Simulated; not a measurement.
**C3H9GaSe3: a spread of methods and bases**

Aim: run C3H9GaSe3 under a spread of inputs, and see what each costs and gives.

Computed with an electronic-structure code, Gaussian basis. Level: the settings change from run to run.

## (1) The geometry

An earlier PBE0-D4 in a triple-zeta def2 set relaxation fixed the geometry.

SMILES `C[Se][Ga]([Se]C)[Se]C`, 16 atoms, charge 0, spin multiplicity 1.

Atoms are counted from 1 here; the program's logs count them from 0.

Bond lengths: C1–Se2 1.962 Å, C1–H8 1.087 Å, C1–H9 1.089 Å, C1–H10 1.087 Å, Se2–Ga3 2.319 Å, Ga3–Se4 2.319 Å, Ga3–Se6 2.319 Å, Se4–C5 1.962 Å, C5–H11 1.089 Å, C5–H12 1.087 Å, C5–H13 1.087 Å, Se6–C7 1.962 Å, C7–H14 1.087 Å, C7–H15 1.087 Å, C7–H16 1.089 Å. Angles: Se2–C1–H8 110.3°, Se2–C1–H9 106.2°, Se2–C1–H10 110.4°, H8–C1–H9 109.6°, H8–C1–H10 110.6°, H9–C1–H10 109.6°, C1–Se2–Ga3 97.7°, Se2–Ga3–Se4 120.0°, Se2–Ga3–Se6 120.0°, Se4–Ga3–Se6 120.0°, Ga3–Se4–C5 97.7°, Se4–C5–H11 106.2°, Se4–C5–H12 110.3°, Se4–C5–H13 110.4°, H11–C5–H12 109.6°, H11–C5–H13 109.6°, H12–C5–H13 110.6°, Ga3–Se6–C7 97.7° and more.

## (2) B97/def2-mTZVP

Set apart from the defaults: atoms shaken by 0.03 Å, finite nuclei.

Input file in.yaml:

```yaml
crystal:
  periodic: [false, false, false]
  atoms:
    - {symbol: C, position_ang: [2.112047, 0.831524, -2.289384]}
    - {symbol: Se, position_ang: [1.872040, -0.826574, -1.184791]}
    - {symbol: Ga, position_ang: [0.044204, 0.036895, 0.001837]}
    - {symbol: Se, position_ang: [-0.989931, -1.395681, 1.553371]}
    - {symbol: C, position_ang: [0.151325, -2.944342, 1.327819]}
    - {symbol: Se, position_ang: [-0.771450, 2.159978, -0.310385]}
    - {symbol: C, position_ang: [-2.198481, 2.098247, 0.967969]}
    - {symbol: H, position_ang: [2.393826, 1.706211, -1.638582]}
    - {symbol: H, position_ang: [2.908928, 0.642440, -2.976701]}
    - {symbol: H, position_ang: [1.232494, 1.081393, -2.880454]}
    - {symbol: H, position_ang: [-0.189682, -3.682111, 2.033567]}
    - {symbol: H, position_ang: [0.034201, -3.333364, 0.339194]}
    - {symbol: H, position_ang: [1.189745, -2.776383, 1.560143]}
    - {symbol: H, position_ang: [-1.830861, 1.915977, 1.916673]}
    - {symbol: H, position_ang: [-2.908607, 1.313382, 0.686044]}
    - {symbol: H, position_ang: [-2.792480, 3.102049, 0.976344]}
basis:
  gaussian: {orbitals: def2-mTZVP, nuclear_model: gaussian}
hamiltonian: {xc: {name: B97}}
output: {forces: true}
```

Command:

```bash
> dft run in.yaml --threads 4 --pin off --events-out ev --progress --plain --max-ram 46080MiB --backend cpu
```

What it wrote, cut to the lines that bear on the results:

```text
Functional definition: B97
  name "B97"
  cite "Becke, J. Chem. Phys. 107, 8554 (1997) doi:10.1063/1.475007"
[...]
      + integral(e_c_pw_opposite_spin*poly(b97_u_opposite, cos0, cos1, cos2))
2159 factors; integrals over basis functions are off by at most 1.1e-3 eV
[...]
mean field -251674.30773735 eV, -9248.8602183747 hartree, gradient 1.9e-5 eV, S^2 0.000000; 0 other end points of the search recorded, 0 dependent functions left out
[...]
reference -251674.30777032 eV, -9248.8602195863 hartree; 80, 80 occupied and 148, 148 virtual orbitals, 2159 factors
Total energy: -251674.30777032 eV, -9248.8602195863 hartree
Atom 0 at     2.112047     0.831524    -2.289384 Å, force    -0.015978     0.892439     0.913882 eV/Å
Atom 1 at     1.872040    -0.826574    -1.184791 Å, force    -0.065025     0.533321    -0.308528 eV/Å
Atom 2 at     0.044204     0.036895     0.001837 Å, force     0.148471    -0.764861     0.218840 eV/Å
Atom 3 at    -0.989931    -1.395681     1.553371 Å, force    -0.336007     0.631307     0.211079 eV/Å
Atom 4 at     0.151325    -2.944342     1.327819 Å, force     0.152634    -0.353725     0.270092 eV/Å
Atom 5 at    -0.771450     2.159978    -0.310385 Å, force     0.613227     0.825154    -0.883788 eV/Å
Atom 6 at    -2.198481     2.098247     0.967969 Å, force    -2.775975     1.548170    -1.245922 eV/Å
Atom 7 at     2.393826     1.706211    -1.638582 Å, force    -0.286360    -0.901213    -0.602249 eV/Å
Atom 8 at     2.908928     0.642440    -2.976701 Å, force     0.654556    -0.215059    -0.358929 eV/Å
Atom 9 at     1.232494     1.081393    -2.880454 Å, force    -0.174896    -0.124146     0.171745 eV/Å
Atom 10 at    -0.189682    -3.682111     2.033567 Å, force    -0.337226    -0.369306     0.294600 eV/Å
Atom 11 at     0.034201    -3.333364     0.339194 Å, force     0.059543    -0.307611    -0.648504 eV/Å
Atom 12 at     1.189745    -2.776383     1.560143 Å, force     0.417021     0.372051    -0.059904 eV/Å
Atom 13 at    -1.830861     1.915977     1.916673 Å, force     0.691274    -0.294323     2.027094 eV/Å
Atom 14 at    -2.908607     1.313382     0.686044 Å, force     0.045396     0.153796     0.131783 eV/Å
Atom 15 at    -2.792480     3.102049     0.976344 Å, force     1.209345    -1.625994    -0.131292 eV/Å
Dipole moment:    -0.011357     0.038355    -0.022119 e Å
```

It took 14 s on 4 threads of AMD EPYC 7R13, shared host; peak memory 1.1 GiB.

Largest force 3.414 eV/Å, dipole 0.22 D.

## (3) r2SCAN/6-31G

Set apart from the defaults: D4 dispersion, relativity set to scalar.

Input file in.yaml:

```yaml
crystal:
  periodic: [false, false, false]
  atoms:
    - {symbol: C, position_ang: [2.118568, 0.855267, -2.286589]}
    - {symbol: Se, position_ang: [1.807371, -0.769670, -1.232828]}
    - {symbol: Ga, position_ang: [-0.002647, -0.000942, -0.003723]}
    - {symbol: Se, position_ang: [-1.010547, -1.381619, 1.563458]}
    - {symbol: C, position_ang: [0.140633, -2.949695, 1.311467]}
    - {symbol: Se, position_ang: [-0.804247, 2.149173, -0.339145]}
    - {symbol: C, position_ang: [-2.258029, 2.094804, 0.976616]}
    - {symbol: H, position_ang: [2.358865, 1.689927, -1.632218]}
    - {symbol: H, position_ang: [2.968183, 0.640455, -2.932314]}
    - {symbol: H, position_ang: [1.246494, 1.084643, -2.894448]}
    - {symbol: H, position_ang: [-0.214959, -3.703230, 2.011957]}
    - {symbol: H, position_ang: [0.051210, -3.324780, 0.294658]}
    - {symbol: H, position_ang: [1.174693, -2.700081, 1.537409]}
    - {symbol: H, position_ang: [-1.859044, 1.926520, 1.974168]}
    - {symbol: H, position_ang: [-2.975106, 1.319945, 0.715856]}
    - {symbol: H, position_ang: [-2.741429, 3.069273, 0.935676]}
basis:
  gaussian: {orbitals: 6-31G}
hamiltonian: {xc: {name: r2SCAN}, dispersion: d4, pseudopotentials: {relativity: scalar}}
output: {forces: true}
```

Same command.

What it wrote, cut to the lines that bear on the results:

```text
Functional definition: r2SCAN
  name "r2SCAN"
  cite "Furness, Kaplan, Ning, Perdew & Sun, J. Phys. Chem. Lett. 11, 8208 (2020) doi:10.1021/acs.jpclett.0c02405"
  cite "Furness, Kaplan, Ning, Perdew & Sun, J. Phys. Chem. Lett. 11, 9248 (2020) doi:10.1021/acs.jpclett.0c03077"
  parent r2scan
[...]
2259 factors; their error is unknown
[...]
mean field -253876.70328387 eV, -9329.7967618721 hartree, gradient 2.4e-5 eV, S^2 0.000000; 0 other end points of the search recorded, 0 dependent functions left out
[...]
reference -253876.70329691 eV, -9329.7967623513 hartree; 80, 80 occupied and 81, 81 virtual orbitals, 2259 factors
Total energy: -253876.83847051 eV, -9329.8017298894 hartree
Relativity: scalar
Atom 0 at     2.118568     0.855267    -2.286589 Å, force     0.071297     0.421979    -0.265381 eV/Å
[...]
Atom 6 at    -2.258029     2.094804     0.976616 Å, force    -0.370146    -0.024380     0.340260 eV/Å
Atom 7 at     2.358865     1.689927    -1.632218 Å, force     0.026962     0.128641     0.050232 eV/Å
Atom 8 at     2.968183     0.640455    -2.932314 Å, force     0.079199     0.001096    -0.070652 eV/Å
Atom 9 at     1.246494     1.084643    -2.894448 Å, force    -0.092624     0.063010    -0.084880 eV/Å
Atom 10 at    -0.214959    -3.703230     2.011957 Å, force    -0.017463    -0.086708     0.058831 eV/Å
Atom 11 at     0.051210    -3.324780     0.294658 Å, force     0.019530    -0.069813    -0.120233 eV/Å
Atom 12 at     1.174693    -2.700081     1.537409 Å, force     0.140281    -0.004821     0.014455 eV/Å
Atom 13 at    -1.859044     1.926520     1.974168 Å, force     0.012627    -0.025717     0.137899 eV/Å
Atom 14 at    -2.975106     1.319945     0.715856 Å, force    -0.106849    -0.091395     0.002473 eV/Å
Atom 15 at    -2.741429     3.069273     0.935676 Å, force    -0.061146     0.085943     0.012694 eV/Å
Dipole moment:     0.001697     0.000496     0.001370 e Å
```

Run time: 6 s. Hardware: 4 threads of AMD EPYC 7R13, shared host.

Largest force 0.759 eV/Å, dipole 0.01 D.

## (4) CCSD/x2c-TZVPPall

in.yaml, as its differences from that of step 3:

```diff
@@ -20,4 +20,4 @@
 basis:
-  gaussian: {orbitals: 6-31G}
-hamiltonian: {xc: {name: r2SCAN}, dispersion: d4, pseudopotentials: {relativity: scalar}}
-output: {forces: true}
+  gaussian: {orbitals: x2c-TZVPPall}
+hamiltonian: {xc: {name: HF}}
+correlation: {method: ccsd}
```

Command:

```bash
> dft run in.yaml --threads 4 --pin off --events-out ev --progress --plain --max-ram 46080MiB --backend cuda --devices 0, --max-vram 37GiB
```

What it wrote, cut to the lines that bear on the results:

```text
Functional definition: HF
  name "HF"
  cite "Fock, Z. Phys. 61, 126 (1930) doi:10.1007/BF01340294"
  parent pbe
[...]
2548 factors; integrals over basis functions are off by at most 1.1e-3 eV
[...]
mean field -254305.21711151 eV, -9345.5443545806 hartree, gradient 1.7e-6 eV, S^2 0.000000; 0 other end points of the search recorded, 0 dependent functions left out
39 core orbitals not correlated: weight in the atoms' cores, before any rotation towards them, 1.000 or more for the frozen orbitals, at most 0.000 for the correlated occupied ones
reference -254305.21711151 eV, -9345.5443545806 hartree; 41, 41 occupied and 331, 331 virtual orbitals, 2548 factors
second order -43.68821697 eV of doubles, -0.00000000 eV of singles
cycle   1  -43.17532104 eV  change    5.1e-1 eV  update   1.5e-1
[...]
cycle   8  -44.56732569 eV  change    4.2e-5 eV  update   8.6e-5
Total energy: -254349.78443720 eV, -9347.1821735910 hartree
Relativity: scalar
```

Wall time 12 s (1 × H100 (card shared with other runs) with 4 threads of AMD EPYC 7R13, shared host).

T1 0.011.

## (5) B2GP-PLYP/6-31G*

Set apart from the defaults: density fitting with def2-universal-jkfit.

in.yaml, as its differences from that of step 4:

```diff
@@ -20,4 +20,4 @@
 basis:
-  gaussian: {orbitals: x2c-TZVPPall}
-hamiltonian: {xc: {name: HF}}
-correlation: {method: ccsd}
+  gaussian: {orbitals: "6-31G*", fitting: {mean_field: def2-universal-jkfit}}
+hamiltonian: {xc: {name: B2GP-PLYP}}
+output: {forces: true}
```

Command:

```bash
> dft run in.yaml --threads 4 --pin off --events-out ev --progress --plain --max-ram 46080MiB --backend cpu
```

What it wrote, cut to the lines that bear on the results:

```text
Functional definition: B2GP-PLYP
  name "B2GP-PLYP"
  cite "Karton, Tarnopolsky, Lamère, Schatz & Martin, J. Phys. Chem. A 112, 12868 (2008) doi:10.1021/jp801805p"
  cite "Becke, Phys. Rev. A 38, 3098 (1988) doi:10.1103/PhysRevA.38.3098"
  cite "Lee, Yang & Parr, Phys. Rev. B 37, 785 (1988) doi:10.1103/PhysRevB.37.785"
[...]
1451 factors; integrals over basis functions are off by at most 5.7e-2 eV
[...]
mean field -251579.12288239 eV, -9245.3622394735 hartree, gradient 5.2e-6 eV, S^2 0.000000; 0 other end points of the search recorded, 0 dependent functions left out
39 core orbitals not correlated: weight in the atoms' cores, before any rotation towards them, 1.000 or more for the frozen orbitals, at most 0.000 for the correlated occupied ones
reference -251579.12302095 eV, -9245.3622445656 hartree; 41, 41 occupied and 123, 123 virtual orbitals, 1451 factors
[...]
Atom 6 at    -2.258029     2.094804     0.976616 Å, force    -0.203968     0.003954     0.179168 eV/Å
Atom 7 at     2.358865     1.689927    -1.632218 Å, force     0.002101    -0.003474    -0.043532 eV/Å
Atom 8 at     2.968183     0.640455    -2.932314 Å, force    -0.021371     0.034633     0.001919 eV/Å
Atom 9 at     1.246494     1.084643    -2.894448 Å, force     0.039795     0.016657    -0.000325 eV/Å
Atom 10 at    -0.214959    -3.703230     2.011957 Å, force     0.030721    -0.003691    -0.026569 eV/Å
Atom 11 at     0.051210    -3.324780     0.294658 Å, force     0.019328    -0.017008     0.034624 eV/Å
Atom 12 at     1.174693    -2.700081     1.537409 Å, force    -0.019052    -0.038533    -0.007098 eV/Å
Atom 13 at    -1.859044     1.926520     1.974168 Å, force    -0.040108     0.011234    -0.012980 eV/Å
Atom 14 at    -2.975106     1.319945     0.715856 Å, force    -0.002191     0.031706     0.029765 eV/Å
Atom 15 at    -2.741429     3.069273     0.935676 Å, force    -0.010044    -0.031371     0.023892 eV/Å
Dipole moment:     0.001592     0.000453     0.001247 e Å
```

Wall time 18 s (4 threads of AMD EPYC 7R13, shared host).

Largest force 0.338 eV/Å, dipole 0.01 D.

## (6) B97/x2c-TZVPPall

Options: charge -1, multiplicity 2, a point charge of 1.00 e beside it.

in.yaml, as its differences from that of step 5:

```diff
@@ -20,4 +20,6 @@
 basis:
-  gaussian: {orbitals: "6-31G*", fitting: {mean_field: def2-universal-jkfit}}
-hamiltonian: {xc: {name: B2GP-PLYP}}
+  gaussian: {orbitals: x2c-TZVPPall, point_charges: [{charge: 1.00, position_ang: [7.102, 0.711, -0.255]}]}
+total_charge: -1
+magnetization: {spin_polarized: true, initial_magnetization: 1}
+hamiltonian: {xc: {name: B97}}
 output: {forces: true}
```

Command:

```bash
> dft run in.yaml --threads 4 --pin off --events-out ev --progress --plain --max-ram 46080MiB --backend cuda --devices 0, --max-vram 37GiB
```

What it wrote, cut to the lines that bear on the results:

```text
Functional definition: B97
  name "B97"
  cite "Becke, J. Chem. Phys. 107, 8554 (1997) doi:10.1063/1.475007"
[...]
      + integral(e_c_pw_opposite_spin*poly(b97_u_opposite, cos0, cos1, cos2))
2704 factors; their error is unknown
[...]
mean field -254508.72346071 eV, -9353.0230749723 hartree, gradient 7.6e-6 eV, S^2 0.752420; 9 other end points of the search recorded, 0 dependent functions left out
[...]
reference -254508.72349651 eV, -9353.0230762880 hartree; 81, 80 occupied and 330, 331 virtual orbitals, 2704 factors
Total energy: -254508.72349651 eV, -9353.0230762880 hartree
Relativity: scalar
Atom 0 at     2.118568     0.855267    -2.286589 Å, force     0.086542     0.030807    -0.097211 eV/Å
Atom 1 at     1.807371    -0.769670    -1.232828 Å, force     2.244218    -1.416529    -1.172234 eV/Å
[...]
Atom 6 at    -2.258029     2.094804     0.976616 Å, force    -0.275218     0.298065     0.092986 eV/Å
Atom 7 at     2.358865     1.689927    -1.632218 Å, force    -0.038770     0.228583     0.102759 eV/Å
Atom 8 at     2.968183     0.640455    -2.932314 Å, force     0.012710     0.028700    -0.092118 eV/Å
Atom 9 at     1.246494     1.084643    -2.894448 Å, force    -0.084075     0.092486    -0.052977 eV/Å
Atom 10 at    -0.214959    -3.703230     2.011957 Å, force     0.050612    -0.068065    -0.012096 eV/Å
Atom 11 at     0.051210    -3.324780     0.294658 Å, force     0.039705    -0.039443    -0.071172 eV/Å
Atom 12 at     1.174693    -2.700081     1.537409 Å, force     0.118463    -0.003877    -0.014519 eV/Å
Atom 13 at    -1.859044     1.926520     1.974168 Å, force     0.008754    -0.045047     0.060196 eV/Å
Atom 14 at    -2.975106     1.319945     0.715856 Å, force    -0.025024    -0.051693     0.011367 eV/Å
Atom 15 at    -2.741429     3.069273     0.935676 Å, force    -0.114643    -0.010841     0.103726 eV/Å
Dipole moment:    -0.651878    -0.043199     0.242680 e Å
```

Wall time 16 s (1 × H100 (card shared with other runs) with 4 threads of AMD EPYC 7R13, shared host); peak host memory 1.7 GiB.

Largest force 2.901 eV/Å, ⟨S²⟩ 0.752.

(Part 1 of 2 ends here.)
